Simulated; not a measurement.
Relaxation of a periodic cell of 25 atoms, Si₈AuO₁₆ (host SiO2, host structure P4_2/mnm, interstitial Au), to a largest force component of 0.03 eV/Å in at most 60 steps.

These are results of DFT PBE, scalar-relativistic, plane waves, PAW, not measurements. Settings: PAW set soft_1, cutoff 420 eV, k mesh 2x2x2, fermi-dirac smearing 0.05 eV, spin collinear.

```xyz
25
Lattice="-4.1865 -4.1865 0.0000 4.1865 -4.1865 0.0000 0.0000 0.0000 5.3368" Properties=species:S:1:pos:R:3:forces:R:3
Si 0.000 -4.186 0.000 1.51 -0.21 -1.48
Si 2.093 -2.093 1.334 0.94 -6.06 -2.55
O 1.281 -2.906 0.000 0.18 0.03 0.04
O 0.813 -0.813 1.334 -24.09 -14.29 -11.96
O -1.281 -5.467 0.000 0.96 -1.08 -2.68
O 3.374 -3.374 1.334 0.12 0.07 0.12
Si 0.000 -4.186 2.668 5.14 0.32 2.60
Si 2.093 -2.093 4.003 0.15 -1.02 1.08
O 1.281 -2.906 2.668 -0.12 0.16 -0.16
O 0.813 -0.813 4.003 -0.12 -0.45 1.12
O -1.281 -5.467 2.668 9.76 -16.51 11.45
O 3.374 -3.374 4.003 -0.01 -0.16 -0.02
Si 0.000 0.000 0.000 -1.54 0.16 -1.43
Si -2.093 -2.093 1.334 -0.82 5.91 -2.43
O -2.906 -2.906 0.000 -0.87 1.13 -2.66
O 0.813 -4.999 1.334 -0.15 -0.05 0.14
O -1.281 -1.281 0.000 -0.19 -0.04 0.05
O -0.813 -3.374 1.334 21.23 12.40 -10.42
Si 0.000 0.000 2.668 -5.56 -0.30 2.71
Si -2.093 -2.093 4.003 -0.12 1.03 1.03
O -2.906 -2.906 2.668 -9.44 17.27 11.67
O 0.813 -4.999 4.003 0.02 0.16 -0.04
O -1.281 -1.281 2.668 0.12 -0.13 -0.16
O -0.813 -3.374 4.003 0.08 0.43 1.04
Au -2.111 -4.192 1.895 2.80 1.23 2.96
```

**Question.** Where does it end, and by what steps?

**Answer.** The forces met the threshold. Limits of this set-up: coarse k mesh, a small cell, in which the defect meets its images. After 6 steps the energy has fallen by 19.915 eV; O4 moved furthest, 0.45 Å. The start is strongly strained (largest force component 24 eV/Å).

```csv
step,energy less start (eV),largest force component (eV/Å),accepted
0,0.0000,24.090,yes
1,-13.8881,8.921,yes
2,-18.2204,4.715,yes
3,-19.7658,0.838,yes
4,-19.9069,0.182,yes
5,-19.9145,0.053,yes
6,-19.9153,0.014,yes
```

```xyz
25
Lattice="-4.1865 -4.1865 0.0000 4.1865 -4.1865 0.0000 0.0000 0.0000 5.3368" Properties=species:S:1:pos:R:3
Si 0.059 -4.090 -0.040
Si 2.254 -2.216 1.308
O 1.450 -2.959 -0.012
O 0.505 -1.097 1.173
O -1.148 -5.506 -0.051
O 3.399 -3.461 1.330
Si 0.122 -4.026 2.687
Si 2.189 -2.153 4.034
O 1.367 -2.881 2.664
O 0.773 -0.946 4.045
O -0.997 -5.773 2.822
O 3.320 -3.544 4.006
Si -0.060 -0.097 -0.040
Si -2.255 -1.970 1.307
O -3.039 -2.867 -0.051
O 0.787 -4.912 1.330
O -1.452 -1.228 -0.012
O -0.508 -3.090 1.173
Si -0.124 -0.162 2.686
Si -2.191 -2.033 4.034
O -3.190 -2.600 2.821
O 0.865 -4.829 4.007
O -1.369 -1.306 2.664
O -0.775 -3.242 4.045
Au -2.094 -4.187 1.997
```

Whether the end is a true minimum wasn't checked by a vibrational analysis.

Time of the run: 70 s on 2 threads of Arm Neoverse V1, with other jobs on the host, peak memory 0.65 GiB.
